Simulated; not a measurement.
# TiAl2(111) (Cmmm bulk, slab 9 Å thick): simulated STM

Aim: relax TiAl2(111) (Cmmm bulk, slab 9 Å thick), then simulate its STM images at several biases.

Program: an electronic-structure code. Level of theory: DFT PBE, scalar-relativistic, plane waves, PAW. These are calculated values, not measurements.

### 1 The system as given

It takes space group P-1 (No. 2, triclinic). Conventional cell: a = 5.650 Å, b = 6.363 Å, c = 26.220 Å, α = 90.00°, β = 90.00°, γ = 102.59°. Around Al (site symmetry 1) lie 3 Al at 2.67 to 2.93 Å and 4 Ti at 2.84 to 2.92 Å. Around Ti (site symmetry 1) lie 6 Al at 2.68 to 2.92 Å. Ti (site symmetry 1) has 7 Al at 2.68 to 2.92 Å as nearest neighbours. Al (site symmetry 1) is surrounded by 4 Al at 2.67 to 2.93 Å and 5 Ti at 2.84 to 2.92 Å. Around Al (site symmetry 1) lie 4 Ti at 2.68 Å and 7 Al at 2.83 to 2.93 Å. Al (site symmetry 1) is surrounded by 4 Ti at 2.70 Å and 7 Al at 2.83 to 2.91 Å. Around Al (site symmetry 1) lie 6 Al at 2.67 to 2.93 Å and 6 Ti at 2.84 to 2.92 Å. Ti (site symmetry 1) is surrounded by 10 Al at 2.68 to 2.92 Å. Only part of the 12 independent sites is listed.

Structure file:

```cif
data_structure
_symmetry_space_group_name_H-M 'P 1'
_symmetry_Int_Tables_number 1
_cell_length_a 5.6504
_cell_length_b 6.3630
_cell_length_c 26.2204
_cell_angle_alpha 90.000
_cell_angle_beta 90.000
_cell_angle_gamma 102.591
_cell_volume 920.05
loop_
_atom_site_label
_atom_site_type_symbol
_atom_site_fract_x
_atom_site_fract_y
_atom_site_fract_z
_atom_site_occupancy
Al1 Al 0.34916 0.38552 0.32417 1
Ti1 Ti 0.83659 0.33431 0.32701 1
Ti2 Ti 0.69786 0.76914 0.35827 1
Al2 Al 0.18529 0.71794 0.36110 1
Al3 Al 0.53446 0.10346 0.39509 1
Al4 Al 0.03446 0.10346 0.39509 1
Al5 Al 0.88362 0.48898 0.42908 1
Ti3 Ti 0.37105 0.43777 0.43191 1
Ti4 Ti 0.23232 0.87260 0.46318 1
Al6 Al 0.71975 0.82139 0.46601 1
Al7 Al 0.06891 0.20691 0.50000 1
Al8 Al 0.56891 0.20691 0.50000 1
Al9 Al 0.41807 0.59243 0.53399 1
Ti5 Ti 0.90550 0.54123 0.53682 1
Ti6 Ti 0.76677 0.97606 0.56809 1
Al10 Al 0.25420 0.92485 0.57092 1
Al11 Al 0.60337 0.31037 0.60491 1
Al12 Al 0.10337 0.31037 0.60491 1
Al13 Al 0.95253 0.69589 0.63890 1
Ti7 Ti 0.43996 0.64468 0.64173 1
Ti8 Ti 0.30123 0.07951 0.67299 1
Al14 Al 0.78866 0.02830 0.67583 1
```

Slab cut from the bulk at the bulk's listed lattice constants, lower half held.

### 2 Relaxing the atoms

Input file input.yaml:

```yaml
crystal:
  lattice:
    - [5.65043937, 0.0, 0.0]
    - [-1.38701363, 6.2099468, 0.0]
    - [0.0, 0.0, 26.2204343391]
  atoms:
    - { symbol: Al, position: [0.34916351, 0.38551977, 0.3241746452] }
    - { symbol: Ti, position: [0.8365938, 0.33431309, 0.3270071534] }
    - { symbol: Ti, position: [0.69786147, 0.76914301, 0.3582696573] }
    - { symbol: Al, position: [0.18529177, 0.71793632, 0.3611021655] }
    - { symbol: Al, position: [0.53445527, 0.10345609, 0.3950922737] }
    - { symbol: Al, position: [0.03445527, 0.10345609, 0.3950922737] }
    - { symbol: Al, position: [0.88361878, 0.48897587, 0.4290823715] }
    - { symbol: Ti, position: [0.37104908, 0.43776918, 0.4319148797] }
    - { symbol: Ti, position: [0.23231675, 0.8725991, 0.4631773836] }
    - { symbol: Al, position: [0.71974704, 0.82139241, 0.4660098918] }
    - { symbol: Al, position: [0.06891055, 0.20691219, 0.5] }
    - { symbol: Al, position: [0.56891055, 0.20691219, 0.5] }
    - { symbol: Al, position: [0.41807406, 0.59243196, 0.5339901082] }
    - { symbol: Ti, position: [0.90550435, 0.54122528, 0.5368226164] }
    - { symbol: Ti, position: [0.76677202, 0.97605519, 0.5680851203] }
    - { symbol: Al, position: [0.25420232, 0.92484851, 0.5709176285] }
    - { symbol: Al, position: [0.60336582, 0.31036828, 0.6049077263] }
    - { symbol: Al, position: [0.10336582, 0.31036828, 0.6049077263] }
    - { symbol: Al, position: [0.95252933, 0.69588806, 0.6388978345] }
    - { symbol: Ti, position: [0.43995963, 0.64468137, 0.6417303427] }
    - { symbol: Ti, position: [0.3012273, 0.07951129, 0.6729928466] }
    - { symbol: Al, position: [0.78865759, 0.0283046, 0.6758253548] }
basis:
  ecutwfc: 420.0
  fft_grid_basis: typed
kpoints:
  mp_grid: { grid: [5, 4, 1] }
hamiltonian:
  xc: pbe
scf:
  occupations: { method: gaussian, width: 0.1 }
output:
  forces: true
  eigenvalues: true
efield:
  axis: 3
  dipole_correction: true
  ramp_width: 0.04
relax:
  adjacent_minimum: "off"
  f_tol: 0.04
  max_steps: 40
  constraints: [{ sites: [0, 1, 2, 3, 4, 5, 6, 7, 8, 9] }]
```

The run is started by

```bash
dft run input.yaml --threads 2 --pin off --max-ram 4423MiB --backend cpu --events-out ev --progress --plain --runs-dir out
```

What it wrote:

```text
Warning: RAYON_NUM_THREADS=2 ignored (pool sized by the plan → 2); use --threads N
Engine: dft, x86_64-unknown-linux-gnu
Pseudopotentials: kind: paw
Pseudopotential: Al, paw, valence charge 3, recommended cutoff 420 eV (normal), Al.paw
Pseudopotential: Ti, paw, valence charge 12, recommended cutoff 420 eV (normal), Ti.paw
Functional definition: PBE
  parameter kappa = 0.804
  parameter beta = 0.06672455060314922
  exchange = pbe_x(kappa = kappa, mu = beta*pi^2/3)
  correlation = pbe_c(beta = beta)
Crystal: 22 atoms, lattice volume = 920.047 Å³
Basis set: ecut = 420 eV, 18041 PW (Γ), exchange–correlation on 80×90×360 points (8 copies of the dense FFT grid, shifted against one another)
Bands: 91, of which v1, the nominal top of the filled ones, is band 69 counted from 1 (68 counted from 0)
Symmetry: 1 space group operations
k-points: 11 of 20 (time reversal used)
Non-local potential: Al, projectors of the file, l = 0: 2, l = 1: 2, l = 2: 1
Non-local potential: Ti, projectors of the file, l = 0: 3, l = 1: 2, l = 2: 3, l = 3: 1
PAW form: soft (Blöchl's): semilocal exchange-correlation on the pseudo side does not see the compensation charge
PAW one-centre angular grid: Al, 110 points (default); XC on 64 Gauss nodes
PAW one-centre angular grid: Ti, 590 points (default); XC on 64 Gauss nodes
Initial density: superposition of atomic densities (neutral atoms: chi_scale 0, normalization atom), corrected by the library's trained network
Initial wavefunctions: pseudopotential atomic-orbital guess
Functional: x = pbe(κ = 0.804, μ = 0.2195149727645171), c = pbe(β = 0.06672455060314922)
SCF iter   1: F=—  HF=-27522.753818 eV  |F-HF|=—  |Δ(HF+E_count)|=         —  Δρ=3.47e-3  dr2=1.62e-1  ethr=1.77e-3  p=0.000 e·Å  D=2.56e-10 V/Å  ΔV_dip=-0.00 eV  dr2_dipole=3.23e-8  V_vac-E_F(+/−)=4.00/4.00 eV  ⟨swp⟩=8.3  Hψ=4851  notcnv=0
efield: sawtooth ramp at fractional position 0.9800 (placed from the atoms, in the widest stretch of the axis that holds none; the zero of the levels goes with the place), width 0.0400; the density the first Hamiltonian is built on has a dipole p = 0.000 e·Å; the dipole correction subtracts the counter field D = 2.56e-10 V/Å, which shifts the + side's vacuum level by -0.00 eV against the − side's; the planar-averaged density in the ramp window peaks in size at 2.7e-6 e/Å³
preconditioner: auto → LDOS  [metal: Δε(μ)=0.030 eV  Ē_g=3.971 eV  σ=0.100 eV  W_gap=0.17  n_scr=116 (ndim 8)  ℏωp=10.5 eV  f_vac=0.517  D(μ)=16.39/eV (n_scr^D=90)  β→1.0]
SCF iter   2: F=—  HF=-27522.755735 eV  |F-HF|=—  |Δ(HF+E_count)|=   1.92e-3  Δρ=1.67e-3  dr2=2.93e-2  ethr=1.18e-4  p=0.000 e·Å  D=2.19e-5 V/Å  ΔV_dip=-0.00 eV  dr2_dipole=3.32e-7  V_vac-E_F(+/−)=3.95/3.95 eV  ⟨swp⟩=2.6  Hψ=2057  notcnv=0  defer=21
SCF iter   3: F=—  HF=-27522.751183 eV  |F-HF|=—  |Δ(HF+E_count)|=   4.55e-3  Δρ=4.41e-4  dr2=3.16e-3  ethr=2.13e-5  p=0.000 e·Å  D=8.46e-6 V/Å  ΔV_dip=-0.00 eV  dr2_dipole=5.13e-9  V_vac-E_F(+/−)=3.95/3.95 eV  ⟨swp⟩=2.0  Hψ=1654  notcnv=0  defer=21
SCF iter   4: F=—  HF=-27522.751006 eV  |F-HF|=—  |Δ(HF+E_count)|=   1.77e-4  Δρ=1.13e-4  dr2=2.05e-4  ethr=2.29e-6  p=0.000 e·Å  D=2.81e-6 V/Å  ΔV_dip=-0.00 eV  dr2_dipole=3.32e-8  V_vac-E_F(+/−)=3.94/3.94 eV  ⟨swp⟩=2.1  Hψ=1436  notcnv=0  defer=14
iter 5 did not close the SCF: its close was put off for the readings that it lacked (scf_convergence_deferred on its scf_iter line)
SCF iter   5: F=-27522.751036 eV  HF=-27522.751038 eV  |F-HF|=1.78e-6  |Δ(HF+E_count)|=   3.19e-5  Δρ=2.95e-5  dr2=1.59e-5  ethr=1.48e-7  p=0.000 e·Å  D=7.22e-7 V/Å  ΔV_dip=-0.00 eV  dr2_dipole=1.65e-10  V_vac-E_F(+/−)=3.94/3.94 eV  ⟨swp⟩=2.5  Hψ=1667  notcnv=0  defer=10
SCF iter   6: F=-27522.751044 eV  HF=-27522.751044 eV  |F-HF|=3.44e-7  |Δ(HF+E_count)|=   6.44e-6  Δρ=1.11e-5  dr2=2.02e-6  ethr=1.15e-8  p=0.000 e·Å  D=5.62e-7 V/Å  ΔV_dip=-0.00 eV  dr2_dipole=4.06e-11  V_vac-E_F(+/−)=3.94/3.94 eV  ⟨swp⟩=14.1  Hψ=5041  notcnv=0
SCF 1 converged in 6 iterations: F = -27522.751044 eV  dr2 = 2.02e-6
relax step   1: F+E_penalty+E_count = -27522.75104370 eV  Δ(F+E_penalty+E_count) = +0.000e0 eV  max|allowed force component| = 1.059e0 eV/Å  Δτ_max = 0.0000 Å  (6 SCF iters, dr2 threshold 4.00e-5 eV, accepted)
[... 12 lines left out ...]
relax step   2: F+E_penalty+E_count = -27523.18573642 eV  Δ(F+E_penalty+E_count) = -4.347e-1 eV  max|allowed force component| = 3.161e-1 eV/Å  Δτ_max = 0.1949 Å  (6 SCF iters, dr2 threshold 7.01e-5 eV, accepted)
[... 11 lines left out ...]
relax step   3: F+E_penalty+E_count = -27523.24036249 eV  Δ(F+E_penalty+E_count) = -5.463e-2 eV  max|allowed force component| = 1.071e-1 eV/Å  Δτ_max = 0.1080 Å  (6 SCF iters, dr2 threshold 6.24e-6 eV, accepted)
[... 9 lines left out ...]
relax step   4: F+E_penalty+E_count = -27523.24257420 eV  Δ(F+E_penalty+E_count) = -2.212e-3 eV  max|allowed force component| = 1.774e-2 eV/Å  Δτ_max = 0.0251 Å  (6 SCF iters, accepted)
SCF converged after 6 iterations
Free energy (F): -27523.242574 eV
Harris-Foulkes:  -27523.242574 eV  (|F-HF|=7.70e-8)
Internal energy: -27523.162424 eV  (E = F + TS)
E sigma→0 (E₀):  -27523.202499 eV
Entropy (-TS):   -0.080150 eV (-3.643 meV/atom)
Fermi energy:    1.547291 eV
Dipole field:    D = -0.005438 V/Å  (p = -0.027648 e·Å, saw-weighted, corrected)
Work function:   Φ+ = 4.0866 eV   Φ− = 3.9440 eV
Levels:          The Fermi level and band energies are counted from a zero that moves with the ramp; work functions are not
--- Per-component energies (eV) ---
  E_band       = -2506.015536
  E_kinetic    = 2488.949509
  E_local      = -87599.249273  (includes V_loc(G=0)·N_el)
  E_nonlocal   = 221.104605
  E_hartree    = 42589.526825
  E_xc         = -1328.704584
  E_vxc        = -1370.777917  (∫ρ·V_xc dr)
  E_paw        = -14929.332452  (= ΣΔE_a)
  E_vpaw       = -1425.071370  (= ΣTr[D̂ρ^β])
  E_aug_tail   = 0.000957  (compensation charges beyond the density's cutoff)
  E_efield     = 0.000075  (sawtooth field / dipole correction)
  E_vefield    = -0.015831  (∫n·V_field dr)
  E_ewald      = 31034.541913
  E_smearing   = -0.080150  (= −TS)
  E_closure    = -0.000000  (closes the sum)
  Σ components = -27523.242574   (vs F -27523.242574, Δ=0.00e0)
--- Forces (eV/Å), atoms counted from 1 ---
  atom   1  Al     0.35474350    -0.08518624     0.01743893
  atom   2  Ti    -0.07829615     0.71253751     0.75588352
  atom   3  Ti    -0.03663287    -0.98649909     0.48312847
  atom   4  Al    -0.05774349     0.18484831    -0.17253267
  atom   5  Al    -0.12711557    -0.03981561    -0.46133243
  atom   6  Al     0.01896412    -0.03507403    -0.57362826
  atom   7  Al     0.01506960    -0.16270340    -0.09369395
  atom   8  Ti     0.05157251     0.96632842     0.06236255
  atom   9  Ti    -0.06626854    -0.74221561     0.19360651
  atom  10  Al    -0.07110297     0.19215677    -0.21703629
  atom  11  Al    -0.00121170     0.00112161    -0.00243541
  atom  12  Al    -0.00162251    -0.00415888     0.00036811
  atom  13  Al     0.00090422     0.00173741     0.00289533
  atom  14  Ti    -0.00255017    -0.01773698    -0.00412580
  atom  15  Ti     0.00301781     0.00198354     0.01117203
  atom  16  Al    -0.00040888     0.00231324     0.00433661
  atom  17  Al     0.00108686     0.00096241     0.00010512
  atom  18  Al     0.00094522     0.00125226    -0.00554492
  atom  19  Al    -0.00283325     0.00166433     0.00551597
  atom  20  Ti     0.00048274     0.01071686    -0.00555960
  atom  21  Ti     0.00162617    -0.00366435     0.00100977
  atom  22  Al    -0.00260466    -0.00058880    -0.00202004
  max |Σ_I F_I| component: 8.64e-5 eV/Å
--- Band table (eV; the first three rows and the last of 11) ---
  k-point 0: bands = ["-55.6749", "-55.5366", "-55.4170", "-55.2256", "-55.1452", "-55.1239", "-55.1145", "-55.0769", "-32.1792", "-31.9618", "-31.9094", "-31.8898", "-31.7699", "-31.7535", "-31.6780", "-31.6773", "-31.6614", "-31.5884", "-31.5157", "-31.4964", "-31.4793", "-31.4675", "-31.4540", "-31.4531", "-31.4474", "-31.4284", "-31.3906", "-31.3586", "-31.3311", "-31.3219", "-31.2932", "-31.2645", "-7.9234", "-6.9053", "-5.5381", "-4.4041", "-4.2482", "-4.1409", "-3.6057", "-3.5088", "-3.2413", "-2.9032", "-2.7673", "-2.6992", "-2.3499", "-1.8365", "-1.7428", "-1.5630", "-1.2237", "-1.0483", "-0.8363", "-0.7940", "-0.3779", "-0.2358", "-0.1309", "-0.0861", "0.1804", "0.3508", "0.4982", "0.5379", "0.7426", "0.8570", "0.9579", "1.0078", "1.1498", "1.2375", "1.2681", "1.3516", "1.4048", "1.5626", "1.7813", "1.7896", "1.8436", "2.0159", "2.1062", "2.1235", "2.2631", "2.3104", "2.4503", "2.4802", "2.5654", "2.7034", "2.7978", "2.8181", "2.8987", "2.9756", "3.0457", "3.0943", "3.1555", "3.1847", "3.3340"]
[... 3 lines left out ...]
--- Relaxed structure (4 steps of the walk, 4 accepted, 0 SCFs on fresh bases) ---
  F+E_penalty+E_count = -27523.24257420 eV   max|allowed force component| = 1.774e-2 eV/Å
  atoms:
    - { symbol: Al, position: [0.34916351000000007, 0.38551977, 0.3241746452] }
    - { symbol: Ti, position: [0.8365938, 0.3343130899999999, 0.3270071534] }
    - { symbol: Ti, position: [0.6978614700000001, 0.76914301, 0.3582696573] }
    - { symbol: Al, position: [0.18529176999999997, 0.71793632, 0.3611021655] }
    - { symbol: Al, position: [0.5344552700000001, 0.10345609, 0.3950922737] }
    - { symbol: Al, position: [0.03445527, 0.10345609, 0.3950922737] }
    - { symbol: Al, position: [0.8836187800000002, 0.48897587, 0.4290823715] }
    - { symbol: Ti, position: [0.37104908, 0.43776918, 0.4319148797] }
    - { symbol: Ti, position: [0.23231675000000002, 0.8725991, 0.4631773836] }
    - { symbol: Al, position: [0.71974704, 0.82139241, 0.46600989179999996] }
    - { symbol: Al, position: [0.0656703933627159, 0.20777662493084273, 0.5012756211737314] }
    - { symbol: Al, position: [0.5704507695719192, 0.20839591983564235, 0.5008078052852262] }
    - { symbol: Al, position: [0.4116526251308632, 0.5819263535282136, 0.5330872386035496] }
    - { symbol: Ti, position: [0.9079579464960947, 0.5532786919503645, 0.5366918022199745] }
    - { symbol: Ti, position: [0.7578125363617102, 0.9568203552720431, 0.5677789671016892] }
    - { symbol: Al, position: [0.2502730499832495, 0.9294621587638249, 0.5684597238974333] }
    - { symbol: Al, position: [0.6090895759296009, 0.31292513470885286, 0.6088879712313366] }
    - { symbol: Al, position: [0.10225624007620378, 0.3086937352915702, 0.6101858136277012] }
    - { symbol: Al, position: [0.9537504666594169, 0.684652158285438, 0.640284289482556] }
    - { symbol: Ti, position: [0.44824195830305524, 0.6736969639276882, 0.6356418208957413] }
    - { symbol: Ti, position: [0.29605152580879174, 0.0384931466303286, 0.6679765036570802] }
    - { symbol: Al, position: [0.7796605208645097, 0.026892864416675218, 0.6752629719954111] }
```

Wall time 3.8 min (2 threads of Intel Xeon Platinum 8259CL at 2.50GHz (Skylake/Cascade Lake), shared host); peak memory 1.7 GiB.

Relaxation path:

| step | E - E(step 1) (eV/cell) | largest force component (eV/Å) |
| --- | --- | --- |
| 1 | 0.0000 | 1.0593 |
| 2 | -0.4347 | 0.3161 |
| 3 | -0.4893 | 0.1071 |
| 4 | -0.4915 | 0.0177 |

Step 1 is the start.

The cell repeats along c, and a dipole correction in the vacuum removes the field between the copies.

Atoms 1, 2, 3, 4, 5, 6, 7, 8, 9, 10 (counted from 1; the input counts from 0) are held at their places.

Read from this run: work function 4.09 eV (top face), 3.94 eV (bottom face); dipole along +c -0.028 e·Å per cell.

[end of part 1 of 2]
